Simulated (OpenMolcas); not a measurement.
# Pd²⁺ among point charges: CASSCF and CASPT2 levels and susceptibility

How does a field of 6 point charges split the states of Pd²⁺, and what χT follows?

Program: OpenMolcas 26.06. Level of theory: state-averaged CASSCF and CASPT2, spin-orbit coupling by RASSI with atomic mean-field integrals. These are calculated values, not measurements, unless marked.

### Step 1. Starting point

| Property | Result |
| --- | --- |
| Species | Pd²⁺ (palladium, Z = 46, 44 electrons) |
| Basis | ANO-RCC-VDZP [6s5p3d1f], 43 functions |
| Scalar Hamiltonian | DKH2, point nucleus |
| Inactive shells | 1s 2s 2p 3s 3p 3d 4s 4p |
| Active space | 8 electrons in 5 orbitals (4d) |
| Some configurations of this space | 4d8 |
| Orbitals | optimised for each spin and parity, averaged over all roots |

Outer shells as boxes (Hund's rule):

4d8
```
4d [↑↓][↑↓][↑↓][↑ ][↑ ]
```

The ion sits among 6 point charges of -0.85 e arranged as a tetragonal octahedron (D4h), 1.95 Å from the ion, with the axial distance 2.087 Å.

The work runs as a chain of OpenMolcas steps in one folder; each step below is one input file. Labels, J, g values, rates, χT and fits are worked out afterwards by a script from the matrices that RASSI stores. The input lists half of the charges; inversion (Group=XYZ) makes the rest.

### Step 2. GATEWAY and SEWARD: basis and integrals

a.inp reads:

```
&GATEWAY
Coord
1

Pd 0.0 0.0 0.0
Basis=ANO-RCC-VDZP
Group=XYZ
NoMove
AngMom=0.0 0.0 0.0
AMFI
XField
3 Angstrom 0
1.950000 0.000000 0.000000 -0.850000
0.000000 1.950000 0.000000 -0.850000
0.000000 0.000000 2.086500 -0.850000
&SEWARD
```

Log:

```text
Basis set label: PD.ANO-RCC...6S5P3D1F.

      Electronic valence basis set:
      ------------------
      Associated Effective Charge  46.000000 au
      Associated Actual Charge     46.000000 au
      Nuclear Model: Point charge

      Shell  nPrim  nBasis  Cartesian Spherical Contaminant
         s      21       6        X
         p      18       5        X
         d      13       3                 X
         f       6       1                 X
                  Relativistic Douglas-Kroll-Hess integrals:
                    - DKH order of Hamiltonian: 2
                    - DKH order of Properties : 0
                  Atomic mean-field integrals
```

### Step 3. CASSCF: triplets of even parity, 10 roots

a.inp reads:

```
&RASSCF
FileOrb=start.orb
Symmetry=1
Spin=3
nActEl=8 0 0
Inactive=9 9
Ras2=5 0
CIRoot=10 10 1
SDav=10
CIMx=300
Iter=120 100
PrWF=0.3
OrbListing=Nothing
MaxOrb=0
>>> COPY $Project.JobIph JOB001
```

start.orb holds the contracted functions of the basis, ordered by shell, or the orbitals of the step before.

Log:

```text
Wave function specifications:
      -----------------------------

      Number of closed shell electrons          36
      Number of electrons in active shells       8
      Max number of holes in RAS1 space          0
      Max nr of electrons in RAS3 space          0
      Number of inactive orbitals               18
      Number of active orbitals                  5
      Number of secondary orbitals              20
      Spin quantum number                      1.0
      State symmetry                             1
Orbital specifications:
      -----------------------

      Symmetry species                           1   2
                                                ag  au
      Frozen orbitals                            0   0
      Inactive orbitals                          9   9
      Active orbitals                            5   0
      RAS1 orbitals                              0   0
      RAS2 orbitals                              5   0
      RAS3 orbitals                              0   0
      Secondary orbitals                         7  13
      Deleted orbitals                           0   0
      Number of basis functions                 21  22
      Number of CSFs                            10
      Number of root(s) required                10
      Iter CI   SX   CI       RASSCF       Energy    max ROT     max BLB   max BLB  Level Ln srch  Step   QN
          iter iter root      energy       change     param      element    value   shift minimum  type update
 Nr of preliminary CI iterations:   1
      Total energies have been shifted. Add                -5000.00 au
        1   1    7    0   -43.51214167    0.00E+00   1.45E-01*  14  21 1  4.10E-01*  0.00   0.00    SX    NO
        2   1    7    0   -43.67247315   -1.60E-01*  5.24E-02    9  15 2  1.87E-01*  0.21   0.00    SX    NO
        3   1    7    0   -43.70049390   -2.80E-02*  2.71E-02   14  21 1  6.77E-02*  0.09   0.00    SX    NO
        4   1    6    0   -43.70547103   -4.98E-03*  1.49E-02    8  14 2  3.80E-02*  0.15   0.00    SX    NO
        5   1    7    0   -43.70709379   -1.62E-03*  4.86E-03    8  14 2 -2.02E-02*  0.12   0.66    QN   YES
        6   1    6    0   -43.70771577   -6.22E-04* -4.54E-04   12  15 1 -4.92E-04*  0.13   1.01    QN   YES
        7   1    5    0   -43.70771657   -7.98E-07* -2.99E-04   12  15 1 -2.53E-04*  0.13   1.66    LS   YES
        8   1    5    0   -43.70771671   -1.50E-07*  1.30E-04    8  14 2  1.96E-04*  0.13   1.00    QN   YES
        9   1    5    0   -43.70771678   -6.21E-08*  4.78E-05   14  21 1 -4.73E-05   0.13   1.26    QN   YES
       10   1    4    0   -43.70771678   -4.73E-09   6.19E-06   11  18 1  9.07E-06   0.13   1.12    QN   YES
      Convergence after 10 iterations
       11   1    4    0   -43.70771678   -2.07E-10   6.19E-06    9  15 2 -2.17E-06   0.13   1.12    QN   YES
      Natural orbitals and occupation numbers for root  1
      sym 1:   2.000000   2.000000   1.000000   2.000000   1.000000
      Natural orbitals and occupation numbers for root  2
      sym 1:   1.993359   1.006641   2.000000   1.006641   1.993359
      Natural orbitals and occupation numbers for root  3
      sym 1:   1.993359   1.993359   2.000000   1.006641   1.006641
::    RASSCF root number  1 Total energy:  -5043.75087247
::    RASSCF root number  2 Total energy:  -5043.73212489
::    RASSCF root number  3 Total energy:  -5043.73212489
::    RASSCF root number  4 Total energy:  -5043.72917819
::    RASSCF root number  5 Total energy:  -5043.71679025
::    RASSCF root number  6 Total energy:  -5043.71543749
::    RASSCF root number  7 Total energy:  -5043.71543749
::    RASSCF root number  8 Total energy:  -5043.66542589
::    RASSCF root number  9 Total energy:  -5043.65988813
::    RASSCF root number 10 Total energy:  -5043.65988813
```

### Step 4. CASSCF: singlets of even parity, 15 roots

a.inp reads:

```
&RASSCF
FileOrb=start.orb
Symmetry=1
Spin=1
nActEl=8 0 0
Inactive=9 9
Ras2=5 0
CIRoot=15 15 1
SDav=15
CIMx=300
Iter=120 100
PrWF=0.3
OrbListing=Nothing
MaxOrb=0
>>> COPY $Project.JobIph JOB002
```

Log:

```text
Wave function specifications:
      -----------------------------

      Number of closed shell electrons          36
      Number of electrons in active shells       8
      Max number of holes in RAS1 space          0
      Max nr of electrons in RAS3 space          0
      Number of inactive orbitals               18
      Number of active orbitals                  5
      Number of secondary orbitals              20
      Spin quantum number                      0.0
      State symmetry                             1
Orbital specifications:
      -----------------------

      Symmetry species                           1   2
                                                ag  au
      Frozen orbitals                            0   0
      Inactive orbitals                          9   9
      Active orbitals                            5   0
      RAS1 orbitals                              0   0
      RAS2 orbitals                              5   0
      RAS3 orbitals                              0   0
      Secondary orbitals                         7  13
      Deleted orbitals                           0   0
      Number of basis functions                 21  22
      Number of CSFs                            15
      Number of root(s) required                15
      Iter CI   SX   CI       RASSCF       Energy    max ROT     max BLB   max BLB  Level Ln srch  Step   QN
          iter iter root      energy       change     param      element    value   shift minimum  type update
 Nr of preliminary CI iterations:   1
      Total energies have been shifted. Add                -5000.00 au
        1   1    5    0   -43.64370251    0.00E+00  -2.79E-03   12  19 1 -6.88E-03*  0.12   0.00    SX    NO
        2   1    6    0   -43.64377409   -7.16E-05*  1.03E-03    8  11 2  4.13E-03*  0.12   0.00    SX    NO
        3   1    5    0   -43.64378545   -1.14E-05*  6.56E-04    9  13 2  1.59E-03*  0.12   0.00    SX    NO
        4   1    5    0   -43.64378868   -3.23E-06*  3.49E-04    9  10 2  9.75E-04*  0.12   0.00    SX    NO
        5   1    5    0   -43.64378966   -9.80E-07*  1.26E-04    8  14 2  5.22E-04*  0.12   0.64    QN   YES
        6   1    4    0   -43.64379009   -4.36E-07* -6.24E-06   12  15 1 -6.70E-06   0.12   1.00    QN   YES
        7   1    3    0   -43.64379009   -1.25E-10  -6.50E-06   12  15 1 -3.50E-06   0.12   1.76    QN   YES
      Convergence after  7 iterations
        8   1    3    0   -43.64379009   -4.55E-11  -6.50E-06    7  12 2 -5.94E-07   0.12   1.76    QN   YES
      Natural orbitals and occupation numbers for root  1
      sym 1:   1.404006   1.947764   1.947764   1.916230   0.784236
      Natural orbitals and occupation numbers for root  2
      sym 1:   1.916383   1.916383   1.083617   2.000000   1.083617
      Natural orbitals and occupation numbers for root  3
      sym 1:   2.000000   1.697399   1.697399   1.302601   1.302601
::    RASSCF root number  1 Total energy:  -5043.68747729
::    RASSCF root number  2 Total energy:  -5043.68652667
::    RASSCF root number  3 Total energy:  -5043.67129250
::    RASSCF root number  4 Total energy:  -5043.67129250
::    RASSCF root number  5 Total energy:  -5043.66880993
::    RASSCF root number  6 Total energy:  -5043.65309456
::    RASSCF root number  7 Total energy:  -5043.65174888
::    RASSCF root number  8 Total energy:  -5043.64249538
::    RASSCF root number  9 Total energy:  -5043.64249538
::    RASSCF root number 10 Total energy:  -5043.63669889
::    RASSCF root number 11 Total energy:  -5043.63394877
::    RASSCF root number 12 Total energy:  -5043.63394877
::    RASSCF root number 13 Total energy:  -5043.63281214
::    RASSCF root number 14 Total energy:  -5043.63039817
::    RASSCF root number 15 Total energy:  -5043.51381152
```

### Step 5. State interaction with spin-orbit coupling

a.inp reads:

```
&RASSI
NrOfJobIphs=2 10 15
1 2 3 4 5 6 7 8 9 10
1 2 3 4 5 6 7 8 9 10 11 12 13 14 15
IphNames
JOB001
JOB002
EJob
SpinOrbit
DIPRint=1.0
SOCoupling=1000.0
Subsets=2
Property=9
'ANGMOM' 1 'ANGMOM' 2 'ANGMOM' 3 'MLTPL  1' 1 'MLTPL  1' 2 'MLTPL  1' 3
'AMFI' 1 'AMFI' 2 'AMFI' 3
SOProperty=3
'ANGMOM' 1 'ANGMOM' 2 'ANGMOM' 3
```

Log:

```text
SPIN-FREE ENERGIES:
  (Shifted by EMIN (a.u.) =      -5043.7508724726)

 SF State       Relative EMIN(au)   Rel lowest level(eV)    D:o, cm**(-1)      L_eff

     1             0.0000000000        0.0000000000              0.0000         3.0
     2             0.0187475796        0.5101476296           4114.6181         3.0
     3             0.0187475796        0.5101476296           4114.6181         3.0
     4             0.0216942803        0.5903314396           4761.3442         3.0
     5             0.0340822234        0.9274245448           7480.1834         2.9
     6             0.0354349847        0.9642350560           7777.0802         3.0
     7             0.0354349847        0.9642350560           7777.0802         3.0
    11             0.0633951780        1.7250706750          13913.6333         2.5
    12             0.0643458044        1.7509385373          14122.2717         2.4
    13             0.0795799743        2.1654814191          17465.7855         2.2
    14             0.0795799743        2.1654814191          17465.7855         2.2
    15             0.0820625412        2.2330355057          18010.6460         2.2
     8             0.0854465842        2.3251200049          18753.3576         1.2
    10             0.0909843462        2.4758101867          19968.7558         1.0
     9             0.0909843462        2.4758101867          19968.7558         1.0
    16             0.0977779135        2.6606725698          21459.7715         4.0
    17             0.0991235882        2.6972902437          21755.1130         3.9
    18             0.1083770917        2.9490909028          23786.0223         4.0
    19             0.1083770917        2.9490909028          23786.0223         4.0
    20             0.1141735780        3.1068213313          25058.2040         3.8
    21             0.1169237009        3.1816559872          25661.7862         3.9
    22             0.1169237009        3.1816559872          25661.7862         3.9
    23             0.1180603303        3.2125852488          25911.2475         3.7
    24             0.1204742979        3.2782726519          26441.0521         3.9
    25             0.2370609570        6.4507572648          52028.8661         0.2
     Dipole printing threshold changed to   1.00000000E+00
Eigenvalues of complex Hamiltonian:
   -----------------------------------
  (Shifted by EMIN (a.u.) =      -5043.7508724726)

 SO State       Relative EMIN(au)   Rel lowest level(eV)    D:o, cm**(-1)     J-value

     1            -0.0047408026        0.0000000000              0.0000         3.3
     2            -0.0047024634        0.0010432622              8.4145         2.9
     3            -0.0047024634        0.0010432622              8.4145         2.9
     4             0.0103911398        0.4117611281           3321.0775         2.5
     5             0.0121273354        0.4590054173           3702.1284         1.9
     6             0.0135572901        0.4979164690           4015.9672         3.4
     7             0.0153454084        0.5465736465           4408.4138         3.4
     8             0.0153454084        0.5465736465           4408.4138         3.4
     9             0.0221120922        0.7307044924           5893.5292         2.3
    10             0.0221120922        0.7307044924           5893.5292         2.3
    11             0.0227797110        0.7488713243           6040.0546         2.1
    12             0.0232142783        0.7606965050           6135.4311         2.4
    13             0.0236906655        0.7736596592           6239.9860         3.4
    14             0.0319989942        0.9997408019           8063.4534         2.6
    15             0.0319989942        0.9997408019           8063.4534         2.6
    16             0.0344152404        1.0654902106           8593.7581         2.8
    17             0.0393653556        1.2001897064           9680.1828         2.0
    18             0.0399457985        1.2159843636           9807.5753         1.4
    19             0.0406549310        1.2352808396           9963.2119         1.9
    20             0.0418309714        1.2672825309          10221.3229         2.0
    21             0.0418309714        1.2672825308          10221.3229         2.0
    22             0.0664942441        1.9384043693          15634.2856         2.0
    23             0.0667175427        1.9444806348          15683.2940         1.5
    24             0.0721035076        2.0910402057          16865.3767         1.8
    25             0.0721035076        2.0910402055          16865.3767         1.8
    26             0.0746139131        2.1593518198          17416.3470         1.1
    27             0.0857011323        2.4610504237          19849.7103         1.9
    28             0.0900484962        2.5793482208          20803.8464         1.3
    29             0.0908217025        2.6003882367          20973.5456         1.2
    30             0.0908217025        2.6003882366          20973.5456         1.2
    31             0.0940538475        2.6883393834          21682.9194         0.7
    32             0.0943447128        2.6962542306          21746.7570         1.0
    33             0.0949072339        2.7115612098          21870.2161         1.6
    34             0.0949072339        2.7115612094          21870.2161         1.6
    35             0.0965940054        2.7574606001          22240.4196         1.3
    36             0.0985340268        2.8102512731          22666.2051         1.5
    37             0.1008884116        2.8743173459          23182.9328         2.6
    38             0.1092044209        3.1006074875          25008.0859         3.6
    39             0.1092044209        3.1006074871          25008.0859         3.6
    40             0.1151307656        3.2618715426          26308.7682         3.2
    41             0.1176488975        3.3303934017          26861.4343         3.1
Weights of the five most important spin-orbit-free states for each spin-orbit state.

 SO State  Total energy (au)           Spin-free states, spin, and weights
 -------------------------------------------------------------------------------------------------------
    1        -0.004741       1 1.0  0.8479    3 1.0  0.0694    2 1.0  0.0694    7 1.0  0.0045    6 1.0  0.0045
    2        -0.004702       1 1.0  0.8479    4 1.0  0.0632    2 1.0  0.0478    3 1.0  0.0340    5 1.0  0.0021
    3        -0.004702       1 1.0  0.8479    4 1.0  0.0632    3 1.0  0.0478    2 1.0  0.0340    5 1.0  0.0021
    4         0.010391       3 1.0  0.4404    2 1.0  0.4404    5 1.0  0.0660    6 1.0  0.0209    7 1.0  0.0209
    5         0.012127       3 1.0  0.4332    2 1.0  0.4332    6 1.0  0.0637    7 1.0  0.0637   16 0.0  0.0057
    6         0.013557       4 1.0  0.5146    2 1.0  0.1466    3 1.0  0.1466    7 1.0  0.0883    6 1.0  0.0883
    7         0.015345       3 1.0  0.4387    4 1.0  0.2963    5 1.0  0.1135    7 1.0  0.0756    2 1.0  0.0440
    8         0.015345       2 1.0  0.4387    4 1.0  0.2963    5 1.0  0.1135    6 1.0  0.0756    3 1.0  0.0440
    9         0.022112       4 1.0  0.4402    3 1.0  0.1778    1 1.0  0.1324    2 1.0  0.1321    7 1.0  0.0820
   10         0.022112       4 1.0  0.4402    2 1.0  0.1778    1 1.0  0.1324    3 1.0  0.1321    6 1.0  0.0820
   11         0.022780       2 1.0  0.3686    3 1.0  0.3686    1 1.0  0.1426    6 1.0  0.0529    7 1.0  0.0529
   12         0.023214       4 1.0  0.3509    3 1.0  0.3235    2 1.0  0.3235   12 0.0  0.0008    7 1.0  0.0005
```

Time for these steps: 4.5 s (1 thread, shared host).

States without spin-orbit coupling:

| state | degeneracy | E (cm-1) | free-ion L (%) |
| --- | --- | --- | --- |
| 3B1 | 1 | 0 | F (100) |
| 3E | 2 | 4115 | F (100) |
| 3B2 | 1 | 4761 | F (100) |
| 3A2 | 1 | 7480 | F (94) |
| 3E | 2 | 7777 | F (99) |
| 1A1 | 1 | 13914 | D (82) |
| 1B1 | 1 | 14122 | D (83) |
| 1E | 2 | 17466 | D (92) |
| 1B2 | 1 | 18011 | D (93) |
| 3A2 | 1 | 18753 | P (94) |
| 3E | 2 | 19969 | P (99) |
| 1A2 | 1 | 21460 | G (100) |
| 1A1 | 1 | 21755 | G (92) |
| 1E | 2 | 23786 | G (97) |
| 1A1 | 1 | 25058 | G (89) |
| 1E | 2 | 25662 | G (95) |
| 1B1 | 1 | 25911 | G (83) |
| 1B2 | 1 | 26441 | G (93) |
| 1A1 | 1 | 52029 | S (98) |

With spin-orbit coupling:

| E (cm-1) | Degeneracy | Label | 2S+1 | g |
| --- | --- | --- | --- | --- |
| 0.0 | 1 | B2 | 3 |  |
| 8.4 | 2 | E | 3 | 0.00 0.00 5.72 |
| 3321 | 1 | A1 | 3 |  |
| 3702 | 1 | A2 | 3 |  |
| 4016 | 1 | B1 | 3 |  |
| 4408 | 2 | E | 3 | 0.00 0.00 0.49 |
| 5894 | 2 | E | 3 | 0.00 0.00 2.38 |
| 6040 | 1 | B2 | 3 |  |
| 6135 | 1 | B1 | 3 |  |
| 6240 | 1 | A1 | 3 |  |
| 8063 | 2 | E | 3 | 0.00 0.00 0.54 |
| 8594 | 1 | A2 | 3 |  |
| 9680 | 1 | A1 | 3 |  |
| 9808 | 1 | B1 | 3 |  |
| 9963 | 1 | B2 | 3 |  |
| 10221 | 2 | E | 3 | 0.00 0.00 1.24 |
| 15634 | 1 | A1 | 1 |  |
| 15683 | 1 | B1 | 1 |  |
| 16865 | 2 | E | 1 | 0.00 0.00 2.35 |
| 17416 | 1 | B2 | 1 |  |
| 19850 | 1 | A1 | 3 |  |
| 20804 | 1 | B1 | 3 |  |
| 20974 | 2 | E | 3 | 0.00 0.00 3.09 |
| 21683 | 1 | A1 | 3 |  |

Principal g values are given for doublets only; a zero marks a field direction without first-order Zeeman splitting.

Powder χT (cm³ K/mol): 0.72 at 2 K, 1.54 at 5 K, 1.96 at 10 K, 2.10 at 20 K, 2.14 at 50 K, 2.17 at 100 K, 2.19 at 150 K, 2.22 at 200 K, 2.24 at 250 K, 2.26 at 300 K.

Orbitals of the lowest block (energies include the constant potential of the surroundings):

| shell | space | energy (hartree) | mean occupation | ⟨r²⟩ (bohr²) |
| --- | --- | --- | --- | --- |
| 1s | inactive | -898.6127 | 2.000 | 0.00133 |
| 2s | inactive | -133.9368 | 2.000 | 0.0224 |
| 2p | inactive | -119.8699 | 6.000 | 0.0177 |
| 3s | inactive | -25.1401 | 2.000 | 0.163 |
| 3p | inactive | -20.3832 | 6.000 | 0.165 |
| 3d | inactive | -12.8078 | 10.000 | 0.152 |
| 4s | inactive | -3.4607 | 2.000 | 1.03 |
| 4p | inactive | -2.0050 | 6.000 | 1.24 |
| 4d | RAS2 |  | 8.000 | 2.36 |

[end of part 1 of 2]

Of two timed runs behind this, the shorter took 1.4 s of wall time and the longer 4.5 s, on one thread (processor not recorded).
